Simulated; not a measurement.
**InH₃+ (doublet): B3LYP, r2SCAN0, wB97M-V over a scan of the angle H3–In1–H4, def2-SVP**

How well do these functionals follow the top wave-function level for InH₃+ (doublet) over a scan of the angle H3–In1–H4?

Program: an electronic-structure code, Gaussian basis. Level of theory: def2-SVP, all electrons in the functionals. These are calculated values, not measurements.

To be run: B3LYP, r2SCAN0, wB97M-V, at 67.2°; 92.0°; 101.6°; 123.1°; 138.2°; 159.8°; 174.7°; 180.0°.

32 further runs of the same task are left out: 16 for a known fault of the program, 2 for a mislabelled method, 11 that didn't finish, 3 set aside as unsound or not needed.

**1. What is computed**

The geometry derives from a PBE0/def2-TZVP stationary point (not a proven minimum). One angle is set to the value named; bond lengths are kept. No spin-orbit coupling is included. Elements past krypton take def2 core potentials.

4 atoms, charge 1, spin multiplicity 2.

Atoms are counted from 1 here; the program's logs count them from 0.

Bond lengths: In1–H3 1.669 Å, In1–H4 1.668 Å. Angles: H3–In1–H4 174.7°.

Geometry (Å):

```xyz
4
charge 1, multiplicity 2
In    0.0000   -0.0188    0.0006
H     0.0000    2.3330   -0.0684
H     0.0000   -0.1443   -1.6632
H     0.0000   -0.0483    1.6687
```

No dispersion term is added; wB97M-V holds VV10 nonlocal correlation. B3LYP takes the VWN-RPA correlation.

The geometry shown and the zero of energy belong to the point 174.7°. The yardstick, FCI, and other wave-function levels (R restricted, U unrestricted, valence and pair active spaces) come from earlier runs.

**2. B3LYP, 67.2°**

in.yaml reads:

```yaml
crystal:
  periodic: [false, false, false]
  atoms:
    - {symbol: In, position_ang: [0.000000, 0.003647, -0.000094]}
    - {symbol: H, position_ang: [0.000000, 2.355486, -0.069082]}
    - {symbol: H, position_ang: [0.000000, -1.412092, -0.883046]}
    - {symbol: H, position_ang: [0.000000, -1.358833, 0.962794]}
basis:
  gaussian: {orbitals: def2-SVP}
total_charge: 1
magnetization: {spin_polarized: true, initial_magnetization: 1}
hamiltonian: {xc: {name: B3LYP}}
```

The run is started by

```
$ dft run in.yaml --threads 1 --pin off --events-out ev --progress --plain --max-ram 2393MiB
```

What it wrote:

```text
Functional definition: B3LYP
  name "B3LYP"
  cite "Stephens, Devlin, Chabalowski & Frisch, J. Phys. Chem. 98, 11623 (1994) doi:10.1021/j100096a001"
  cite "Becke, Phys. Rev. A 38, 3098 (1988) doi:10.1103/PhysRevA.38.3098"
  cite "Lee, Yang & Parr, Phys. Rev. B 37, 785 (1988) doi:10.1103/PhysRevB.37.785"
  cite "Vosko, Wilk & Nusair, Can. J. Phys. 58, 1200 (1980) doi:10.1139/p80-159"
  parameter a0 = 0.2
  parameter ax = 0.72
  parameter ac = 0.81
  exchange = (1 - a0 - ax)*slater_x + ax*b88_x + a0*exact_x
  correlation = (1 - ac)*vwn_rpa_c + ac*lyp_c
492 factors; integrals over basis functions are off by at most 1.3e-3 eV
mean field evaluation 1: about -5211.4614 eV, gradient 6.1e0 eV
mean field evaluation 2: about -5211.6889 eV, gradient 3.6e0 eV
mean field evaluation 4: about -5211.8052 eV, gradient 4.6e-1 eV
mean field evaluation 8: about -5211.8375 eV, gradient 1.2e-1 eV
mean field evaluation 16: about -5211.8399 eV, gradient 1.2e-3 eV
mean field -5211.83991902 eV, -191.5315843120 hartree, gradient 5.9e-5 eV, S^2 0.829962; 2 other end points of the search recorded, 0 dependent functions left out
reference -5211.84014261 eV, -191.5315925288 hartree; 12, 11 occupied and 29, 30 virtual orbitals, 492 factors
Total energy: -5211.84014261 eV, -191.5315925288 hartree
```

Wall time 1.5 s (1 thread of Arm Neoverse V2, shared host).

From the report: ⟨S²⟩ of the determinant 0.830 (pure doublet: 0.75).

**3. B3LYP, 92.0°**

in.yaml reads:

```yaml
crystal:
  periodic: [false, false, false]
  atoms:
    - {symbol: In, position_ang: [0.000000, -0.000298, 0.000020]}
    - {symbol: H, position_ang: [0.000000, 2.351541, -0.068968]}
    - {symbol: H, position_ang: [0.000000, -1.193409, -1.166344]}
    - {symbol: H, position_ang: [0.000000, -1.124228, 1.233018]}
basis:
  gaussian: {orbitals: def2-SVP}
total_charge: 1
magnetization: {spin_polarized: true, initial_magnetization: 1}
hamiltonian: {xc: {name: B3LYP}}
```

Same command.

What it wrote, shortened:

```text
Functional definition: B3LYP
  name "B3LYP"
  cite "Stephens, Devlin, Chabalowski & Frisch, J. Phys. Chem. 98, 11623 (1994) doi:10.1021/j100096a001"
  cite "Becke, Phys. Rev. A 38, 3098 (1988) doi:10.1103/PhysRevA.38.3098"
  cite "Lee, Yang & Parr, Phys. Rev. B 37, 785 (1988) doi:10.1103/PhysRevB.37.785"
  cite "Vosko, Wilk & Nusair, Can. J. Phys. 58, 1200 (1980) doi:10.1139/p80-159"
[...]
492 factors; integrals over basis functions are off by at most 6.8e-4 eV
[...]
mean field -5211.81454840 eV, -191.5306519591 hartree, gradient 9.8e-6 eV, S^2 0.871352; 4 other end points of the search recorded, 0 dependent functions left out
reference -5211.81477260 eV, -191.5306601980 hartree; 12, 11 occupied and 29, 30 virtual orbitals, 492 factors
Total energy: -5211.81477260 eV, -191.5306601980 hartree
```

Wall time 3 s (1 thread of Arm Neoverse V2, shared host).

From the report: ⟨S²⟩ of the determinant 0.871 (pure doublet: 0.75).

**4. B3LYP, 101.6°**

in.yaml reads:

```yaml
crystal:
  periodic: [false, false, false]
  atoms:
    - {symbol: In, position_ang: [0.000000, -0.002084, 0.000072]}
    - {symbol: H, position_ang: [0.000000, 2.349755, -0.068916]}
    - {symbol: H, position_ang: [0.000000, -1.093413, -1.262039]}
    - {symbol: H, position_ang: [0.000000, -1.018899, 1.322793]}
basis:
  gaussian: {orbitals: def2-SVP}
total_charge: 1
magnetization: {spin_polarized: true, initial_magnetization: 1}
hamiltonian: {xc: {name: B3LYP}}
```

Same command.

What it wrote, shortened:

```text
Functional definition: B3LYP
  name "B3LYP"
  cite "Stephens, Devlin, Chabalowski & Frisch, J. Phys. Chem. 98, 11623 (1994) doi:10.1021/j100096a001"
  cite "Becke, Phys. Rev. A 38, 3098 (1988) doi:10.1103/PhysRevA.38.3098"
  cite "Lee, Yang & Parr, Phys. Rev. B 37, 785 (1988) doi:10.1103/PhysRevB.37.785"
  cite "Vosko, Wilk & Nusair, Can. J. Phys. 58, 1200 (1980) doi:10.1139/p80-159"
[...]
492 factors; integrals over basis functions are off by at most 6.8e-4 eV
[...]
mean field -5212.18358125 eV, -191.5442136660 hartree, gradient 6.5e-6 eV, S^2 0.753736; 3 other end points of the search recorded, 0 dependent functions left out
reference -5212.18380391 eV, -191.5442218485 hartree; 12, 11 occupied and 29, 30 virtual orbitals, 492 factors
Total energy: -5212.18380391 eV, -191.5442218485 hartree
```

It took 4.2 s on 1 thread of Arm Neoverse V2, shared host.

From the report: ⟨S²⟩ of the determinant 0.754 (pure doublet: 0.75).

**5. B3LYP, 123.1°**

in.yaml reads:

```yaml
crystal:
  periodic: [false, false, false]
  atoms:
    - {symbol: In, position_ang: [0.000000, -0.006525, 0.000200]}
    - {symbol: H, position_ang: [0.000000, 2.345314, -0.068788]}
    - {symbol: H, position_ang: [0.000000, -0.843287, -1.443321]}
    - {symbol: H, position_ang: [0.000000, -0.758775, 1.489368]}
basis:
  gaussian: {orbitals: def2-SVP}
total_charge: 1
magnetization: {spin_polarized: true, initial_magnetization: 1}
hamiltonian: {xc: {name: B3LYP}}
```

Same command.

What it wrote, shortened:

```text
Functional definition: B3LYP
  name "B3LYP"
  cite "Stephens, Devlin, Chabalowski & Frisch, J. Phys. Chem. 98, 11623 (1994) doi:10.1021/j100096a001"
  cite "Becke, Phys. Rev. A 38, 3098 (1988) doi:10.1103/PhysRevA.38.3098"
  cite "Lee, Yang & Parr, Phys. Rev. B 37, 785 (1988) doi:10.1103/PhysRevB.37.785"
  cite "Vosko, Wilk & Nusair, Can. J. Phys. 58, 1200 (1980) doi:10.1139/p80-159"
[...]
492 factors; integrals over basis functions are off by at most 6.8e-4 eV
[...]
mean field -5212.91609459 eV, -191.5711330348 hartree, gradient 5.9e-5 eV, S^2 0.752738; 2 other end points of the search recorded, 0 dependent functions left out
reference -5212.91631951 eV, -191.5711413005 hartree; 12, 11 occupied and 29, 30 virtual orbitals, 492 factors
Total energy: -5212.91631951 eV, -191.5711413005 hartree
```

Run time: 1.3 s. Hardware: 1 thread of Arm Neoverse V2, shared host.

From the report: ⟨S²⟩ of the determinant 0.753 (pure doublet: 0.75).

**6. B3LYP, 138.2°**

in.yaml reads:

```yaml
crystal:
  periodic: [false, false, false]
  atoms:
    - {symbol: In, position_ang: [0.000000, -0.009938, 0.000298]}
    - {symbol: H, position_ang: [0.000000, 2.341901, -0.068690]}
    - {symbol: H, position_ang: [0.000000, -0.649780, -1.540651]}
    - {symbol: H, position_ang: [0.000000, -0.560003, 1.575396]}
basis:
  gaussian: {orbitals: def2-SVP}
total_charge: 1
magnetization: {spin_polarized: true, initial_magnetization: 1}
hamiltonian: {xc: {name: B3LYP}}
```

Launched as before.

What it wrote, shortened:

```text
Functional definition: B3LYP
  name "B3LYP"
  cite "Stephens, Devlin, Chabalowski & Frisch, J. Phys. Chem. 98, 11623 (1994) doi:10.1021/j100096a001"
  cite "Becke, Phys. Rev. A 38, 3098 (1988) doi:10.1103/PhysRevA.38.3098"
  cite "Lee, Yang & Parr, Phys. Rev. B 37, 785 (1988) doi:10.1103/PhysRevB.37.785"
  cite "Vosko, Wilk & Nusair, Can. J. Phys. 58, 1200 (1980) doi:10.1139/p80-159"
[...]
492 factors; integrals over basis functions are off by at most 6.8e-4 eV
[...]
mean field -5213.28257293 eV, -191.5846008653 hartree, gradient 5.5e-5 eV, S^2 0.752218; 0 other end points of the search recorded, 0 dependent functions left out
reference -5213.28279821 eV, -191.5846091443 hartree; 12, 11 occupied and 29, 30 virtual orbitals, 492 factors
Total energy: -5213.28279821 eV, -191.5846091443 hartree
```

Wall time 1.2 s (1 thread of Arm Neoverse V2, shared host).

From the report: ⟨S²⟩ of the determinant 0.752 (pure doublet: 0.75).

**7. B3LYP, 159.8°**

in.yaml reads:

```yaml
crystal:
  periodic: [false, false, false]
  atoms:
    - {symbol: In, position_ang: [0.000000, -0.015113, 0.000447]}
    - {symbol: H, position_ang: [0.000000, 2.336726, -0.068541]}
    - {symbol: H, position_ang: [0.000000, -0.354876, -1.633102]}
    - {symbol: H, position_ang: [0.000000, -0.260291, 1.650717]}
basis:
  gaussian: {orbitals: def2-SVP}
total_charge: 1
magnetization: {spin_polarized: true, initial_magnetization: 1}
hamiltonian: {xc: {name: B3LYP}}
```

Same command.

What it wrote, shortened:

```text
Functional definition: B3LYP
  name "B3LYP"
  cite "Stephens, Devlin, Chabalowski & Frisch, J. Phys. Chem. 98, 11623 (1994) doi:10.1021/j100096a001"
  cite "Becke, Phys. Rev. A 38, 3098 (1988) doi:10.1103/PhysRevA.38.3098"
  cite "Lee, Yang & Parr, Phys. Rev. B 37, 785 (1988) doi:10.1103/PhysRevB.37.785"
  cite "Vosko, Wilk & Nusair, Can. J. Phys. 58, 1200 (1980) doi:10.1139/p80-159"
[...]
492 factors; integrals over basis functions are off by at most 6.8e-4 eV
[...]
mean field -5213.60162203 eV, -191.5963257035 hartree, gradient 6.5e-5 eV, S^2 0.751681; 0 other end points of the search recorded, 0 dependent functions left out
reference -5213.60184667 eV, -191.5963339588 hartree; 12, 11 occupied and 29, 30 virtual orbitals, 492 factors
Total energy: -5213.60184667 eV, -191.5963339588 hartree
```

It took 1.1 s on 1 thread of Arm Neoverse V2, shared host.

From the report: ⟨S²⟩ of the determinant 0.752 (pure doublet: 0.75).

**8. B3LYP, 174.7°**

in.yaml reads:

```yaml
crystal:
  periodic: [false, false, false]
  atoms:
    - {symbol: In, position_ang: [0.000000, -0.018790, 0.000553]}
    - {symbol: H, position_ang: [0.000000, 2.333049, -0.068435]}
    - {symbol: H, position_ang: [0.000000, -0.144290, -1.663229]}
    - {symbol: H, position_ang: [0.000000, -0.048336, 1.668675]}
basis:
  gaussian: {orbitals: def2-SVP}
total_charge: 1
magnetization: {spin_polarized: true, initial_magnetization: 1}
hamiltonian: {xc: {name: B3LYP}}
```

Same command.

What it wrote, shortened:

```text
Functional definition: B3LYP
  name "B3LYP"
  cite "Stephens, Devlin, Chabalowski & Frisch, J. Phys. Chem. 98, 11623 (1994) doi:10.1021/j100096a001"
  cite "Becke, Phys. Rev. A 38, 3098 (1988) doi:10.1103/PhysRevA.38.3098"
  cite "Lee, Yang & Parr, Phys. Rev. B 37, 785 (1988) doi:10.1103/PhysRevB.37.785"
  cite "Vosko, Wilk & Nusair, Can. J. Phys. 58, 1200 (1980) doi:10.1139/p80-159"
[...]
492 factors; integrals over basis functions are off by at most 6.8e-4 eV
[...]
mean field -5213.66635658 eV, -191.5987046545 hartree, gradient 6.4e-5 eV, S^2 0.751462; 0 other end points of the search recorded, 0 dependent functions left out
reference -5213.66658055 eV, -191.5987128850 hartree; 12, 11 occupied and 29, 30 virtual orbitals, 492 factors
Total energy: -5213.66658055 eV, -191.5987128850 hartree
```

It took 1.1 s on 1 thread of Arm Neoverse V2, shared host.

From the report: ⟨S²⟩ of the determinant 0.751 (pure doublet: 0.75).

**9. B3LYP, 180.0°**

in.yaml reads:

```yaml
crystal:
  periodic: [false, false, false]
  atoms:
    - {symbol: In, position_ang: [0.000000, -0.020116, 0.000591]}
    - {symbol: H, position_ang: [0.000000, 2.331723, -0.068397]}
    - {symbol: H, position_ang: [0.000000, -0.068144, -1.667226]}
    - {symbol: H, position_ang: [0.000000, 0.027908, 1.668283]}
basis:
  gaussian: {orbitals: def2-SVP}
total_charge: 1
magnetization: {spin_polarized: true, initial_magnetization: 1}
hamiltonian: {xc: {name: B3LYP}}
```

Launched as before.

What it wrote, shortened:

```text
Functional definition: B3LYP
  name "B3LYP"
  cite "Stephens, Devlin, Chabalowski & Frisch, J. Phys. Chem. 98, 11623 (1994) doi:10.1021/j100096a001"
  cite "Becke, Phys. Rev. A 38, 3098 (1988) doi:10.1103/PhysRevA.38.3098"
  cite "Lee, Yang & Parr, Phys. Rev. B 37, 785 (1988) doi:10.1103/PhysRevB.37.785"
  cite "Vosko, Wilk & Nusair, Can. J. Phys. 58, 1200 (1980) doi:10.1139/p80-159"
[...]
492 factors; integrals over basis functions are off by at most 6.8e-4 eV
[...]
mean field -5213.65661567 eV, -191.5983466826 hartree, gradient 4.6e-5 eV, S^2 0.751421; 0 other end points of the search recorded, 0 dependent functions left out
reference -5213.65684007 eV, -191.5983549292 hartree; 12, 11 occupied and 29, 30 virtual orbitals, 492 factors
Total energy: -5213.65684007 eV, -191.5983549292 hartree
```

It took 1.1 s on 1 thread of Arm Neoverse V2, shared host.

From the report: ⟨S²⟩ of the determinant 0.751 (pure doublet: 0.75).

From 174.7°: +0.010 eV.

**10. r2SCAN0, 67.2°**

in.yaml reads:

```yaml
crystal:
  periodic: [false, false, false]
  atoms:
    - {symbol: In, position_ang: [0.000000, 0.003647, -0.000094]}
    - {symbol: H, position_ang: [0.000000, 2.355486, -0.069082]}
    - {symbol: H, position_ang: [0.000000, -1.412092, -0.883046]}
    - {symbol: H, position_ang: [0.000000, -1.358833, 0.962794]}
basis:
  gaussian: {orbitals: def2-SVP}
total_charge: 1
magnetization: {spin_polarized: true, initial_magnetization: 1}
hamiltonian: {xc: {name: r2SCAN0}}
```

Same command.

What it wrote, shortened:

```text
Functional definition: r2SCAN0
  name "r2SCAN0"
  cite "Bursch, Neugebauer, Ehlert & Grimme, J. Chem. Phys. 156, 134105 (2022) doi:10.1063/5.0086040"
  cite "Furness, Kaplan, Ning, Perdew & Sun, J. Phys. Chem. Lett. 11, 8208 (2020) doi:10.1021/acs.jpclett.0c02405"
  cite "Furness, Kaplan, Ning, Perdew & Sun, J. Phys. Chem. Lett. 11, 9248 (2020) doi:10.1021/acs.jpclett.0c03077"
  parent r2scan
[...]
492 factors; integrals over basis functions are off by at most 1.3e-3 eV
[...]
mean field -5210.79856963 eV, -191.4933154278 hartree, gradient 6.8e-5 eV, S^2 1.018547; 0 other end points of the search recorded, 0 dependent functions left out
reference -5210.79858118 eV, -191.4933158523 hartree; 12, 11 occupied and 29, 30 virtual orbitals, 492 factors
Total energy: -5210.79858118 eV, -191.4933158523 hartree
```

Wall time 2.8 s (1 thread of Arm Neoverse V2, shared host).

From the report: ⟨S²⟩ of the determinant 1.019 (pure doublet: 0.75).

**11. r2SCAN0, 92.0°**

in.yaml reads:

```yaml
crystal:
  periodic: [false, false, false]
  atoms:
    - {symbol: In, position_ang: [0.000000, -0.000298, 0.000020]}
    - {symbol: H, position_ang: [0.000000, 2.351541, -0.068968]}
    - {symbol: H, position_ang: [0.000000, -1.193409, -1.166344]}
    - {symbol: H, position_ang: [0.000000, -1.124228, 1.233018]}
basis:
  gaussian: {orbitals: def2-SVP}
total_charge: 1
magnetization: {spin_polarized: true, initial_magnetization: 1}
hamiltonian: {xc: {name: r2SCAN0}}
```

The command is unchanged.

What it wrote, shortened:

```text
Functional definition: r2SCAN0
  name "r2SCAN0"
  cite "Bursch, Neugebauer, Ehlert & Grimme, J. Chem. Phys. 156, 134105 (2022) doi:10.1063/5.0086040"
  cite "Furness, Kaplan, Ning, Perdew & Sun, J. Phys. Chem. Lett. 11, 8208 (2020) doi:10.1021/acs.jpclett.0c02405"
  cite "Furness, Kaplan, Ning, Perdew & Sun, J. Phys. Chem. Lett. 11, 9248 (2020) doi:10.1021/acs.jpclett.0c03077"
  parent r2scan
[...]
492 factors; integrals over basis functions are off by at most 6.8e-4 eV
[...]
mean field -5210.75829424 eV, -191.4918353345 hartree, gradient 4.5e-5 eV, S^2 0.950700; 2 other end points of the search recorded, 0 dependent functions left out
reference -5210.75830650 eV, -191.4918357852 hartree; 12, 11 occupied and 29, 30 virtual orbitals, 492 factors
Total energy: -5210.75830650 eV, -191.4918357852 hartree
```

It took 4.3 s on 1 thread of Arm Neoverse V2, shared host.

From the report: ⟨S²⟩ of the determinant 0.951 (pure doublet: 0.75).

**12. r2SCAN0, 101.6°**

in.yaml reads:

```yaml
crystal:
  periodic: [false, false, false]
  atoms:
    - {symbol: In, position_ang: [0.000000, -0.002084, 0.000072]}
    - {symbol: H, position_ang: [0.000000, 2.349755, -0.068916]}
    - {symbol: H, position_ang: [0.000000, -1.093413, -1.262039]}
    - {symbol: H, position_ang: [0.000000, -1.018899, 1.322793]}
basis:
  gaussian: {orbitals: def2-SVP}
total_charge: 1
magnetization: {spin_polarized: true, initial_magnetization: 1}
hamiltonian: {xc: {name: r2SCAN0}}
```

The command is unchanged.

What it wrote, shortened:

```text
Functional definition: r2SCAN0
  name "r2SCAN0"
  cite "Bursch, Neugebauer, Ehlert & Grimme, J. Chem. Phys. 156, 134105 (2022) doi:10.1063/5.0086040"
  cite "Furness, Kaplan, Ning, Perdew & Sun, J. Phys. Chem. Lett. 11, 8208 (2020) doi:10.1021/acs.jpclett.0c02405"
  cite "Furness, Kaplan, Ning, Perdew & Sun, J. Phys. Chem. Lett. 11, 9248 (2020) doi:10.1021/acs.jpclett.0c03077"
  parent r2scan
[...]
492 factors; integrals over basis functions are off by at most 6.8e-4 eV
[...]
mean field -5211.10617092 eV, -191.5046195668 hartree, gradient 6.4e-6 eV, S^2 0.797867; 2 other end points of the search recorded, 0 dependent functions left out
reference -5211.10618323 eV, -191.5046200189 hartree; 12, 11 occupied and 29, 30 virtual orbitals, 492 factors
Total energy: -5211.10618323 eV, -191.5046200189 hartree
```

Wall time 7 s (1 thread of Arm Neoverse V2, shared host).

From the report: ⟨S²⟩ of the determinant 0.798 (pure doublet: 0.75).

**13. r2SCAN0, 123.1°**

in.yaml reads:

```yaml
crystal:
  periodic: [false, false, false]
  atoms:
    - {symbol: In, position_ang: [0.000000, -0.006525, 0.000200]}
    - {symbol: H, position_ang: [0.000000, 2.345314, -0.068788]}
    - {symbol: H, position_ang: [0.000000, -0.843287, -1.443321]}
    - {symbol: H, position_ang: [0.000000, -0.758775, 1.489368]}
basis:
  gaussian: {orbitals: def2-SVP}
total_charge: 1
magnetization: {spin_polarized: true, initial_magnetization: 1}
hamiltonian: {xc: {name: r2SCAN0}}
```

The command is unchanged.

What it wrote, shortened:

```text
Functional definition: r2SCAN0
  name "r2SCAN0"
  cite "Bursch, Neugebauer, Ehlert & Grimme, J. Chem. Phys. 156, 134105 (2022) doi:10.1063/5.0086040"
  cite "Furness, Kaplan, Ning, Perdew & Sun, J. Phys. Chem. Lett. 11, 8208 (2020) doi:10.1021/acs.jpclett.0c02405"
  cite "Furness, Kaplan, Ning, Perdew & Sun, J. Phys. Chem. Lett. 11, 9248 (2020) doi:10.1021/acs.jpclett.0c03077"
  parent r2scan
[...]
492 factors; integrals over basis functions are off by at most 6.8e-4 eV
[...]
mean field -5211.86293717 eV, -191.5324302133 hartree, gradient 2.8e-5 eV, S^2 0.753369; 2 other end points of the search recorded, 0 dependent functions left out
reference -5211.86294945 eV, -191.5324306648 hartree; 12, 11 occupied and 29, 30 virtual orbitals, 492 factors
Total energy: -5211.86294945 eV, -191.5324306648 hartree
```

Wall time 2.8 s (1 thread of Arm Neoverse V2, shared host).

From the report: ⟨S²⟩ of the determinant 0.753 (pure doublet: 0.75).

**14. r2SCAN0, 138.2°**

in.yaml reads:

```yaml
crystal:
  periodic: [false, false, false]
  atoms:
    - {symbol: In, position_ang: [0.000000, -0.009938, 0.000298]}
    - {symbol: H, position_ang: [0.000000, 2.341901, -0.068690]}
    - {symbol: H, position_ang: [0.000000, -0.649780, -1.540651]}
    - {symbol: H, position_ang: [0.000000, -0.560003, 1.575396]}
basis:
  gaussian: {orbitals: def2-SVP}
total_charge: 1
magnetization: {spin_polarized: true, initial_magnetization: 1}
hamiltonian: {xc: {name: r2SCAN0}}
```

The command is unchanged.

What it wrote, shortened:

```text
Functional definition: r2SCAN0
  name "r2SCAN0"
  cite "Bursch, Neugebauer, Ehlert & Grimme, J. Chem. Phys. 156, 134105 (2022) doi:10.1063/5.0086040"
  cite "Furness, Kaplan, Ning, Perdew & Sun, J. Phys. Chem. Lett. 11, 8208 (2020) doi:10.1021/acs.jpclett.0c02405"
  cite "Furness, Kaplan, Ning, Perdew & Sun, J. Phys. Chem. Lett. 11, 9248 (2020) doi:10.1021/acs.jpclett.0c03077"
  parent r2scan
[...]
492 factors; integrals over basis functions are off by at most 6.8e-4 eV
[...]
mean field -5212.24277338 eV, -191.5463889365 hartree, gradient 4.0e-5 eV, S^2 0.752785; 0 other end points of the search recorded, 0 dependent functions left out
reference -5212.24278553 eV, -191.5463893830 hartree; 12, 11 occupied and 29, 30 virtual orbitals, 492 factors
Total energy: -5212.24278553 eV, -191.5463893830 hartree
```

Wall time 2.2 s (1 thread of Arm Neoverse V2, shared host).

From the report: ⟨S²⟩ of the determinant 0.753 (pure doublet: 0.75).

**15. r2SCAN0, 159.8°**

in.yaml reads:

```yaml
crystal:
  periodic: [false, false, false]
  atoms:
    - {symbol: In, position_ang: [0.000000, -0.015113, 0.000447]}
    - {symbol: H, position_ang: [0.000000, 2.336726, -0.068541]}
    - {symbol: H, position_ang: [0.000000, -0.354876, -1.633102]}
    - {symbol: H, position_ang: [0.000000, -0.260291, 1.650717]}
basis:
  gaussian: {orbitals: def2-SVP}
total_charge: 1
magnetization: {spin_polarized: true, initial_magnetization: 1}
hamiltonian: {xc: {name: r2SCAN0}}
```

The command is unchanged.

What it wrote, shortened:

```text
Functional definition: r2SCAN0
  name "r2SCAN0"
  cite "Bursch, Neugebauer, Ehlert & Grimme, J. Chem. Phys. 156, 134105 (2022) doi:10.1063/5.0086040"
  cite "Furness, Kaplan, Ning, Perdew & Sun, J. Phys. Chem. Lett. 11, 8208 (2020) doi:10.1021/acs.jpclett.0c02405"
  cite "Furness, Kaplan, Ning, Perdew & Sun, J. Phys. Chem. Lett. 11, 9248 (2020) doi:10.1021/acs.jpclett.0c03077"
  parent r2scan
[...]
492 factors; integrals over basis functions are off by at most 6.8e-4 eV
[...]
mean field -5212.57579866 eV, -191.5586273901 hartree, gradient 2.4e-5 eV, S^2 0.752212; 0 other end points of the search recorded, 0 dependent functions left out
reference -5212.57581042 eV, -191.5586278220 hartree; 12, 11 occupied and 29, 30 virtual orbitals, 492 factors
Total energy: -5212.57581042 eV, -191.5586278220 hartree
```

It took 2.1 s on 1 thread of Arm Neoverse V2, shared host.

From the report: ⟨S²⟩ of the determinant 0.752 (pure doublet: 0.75).

(Part 1 of 2 ends here.)
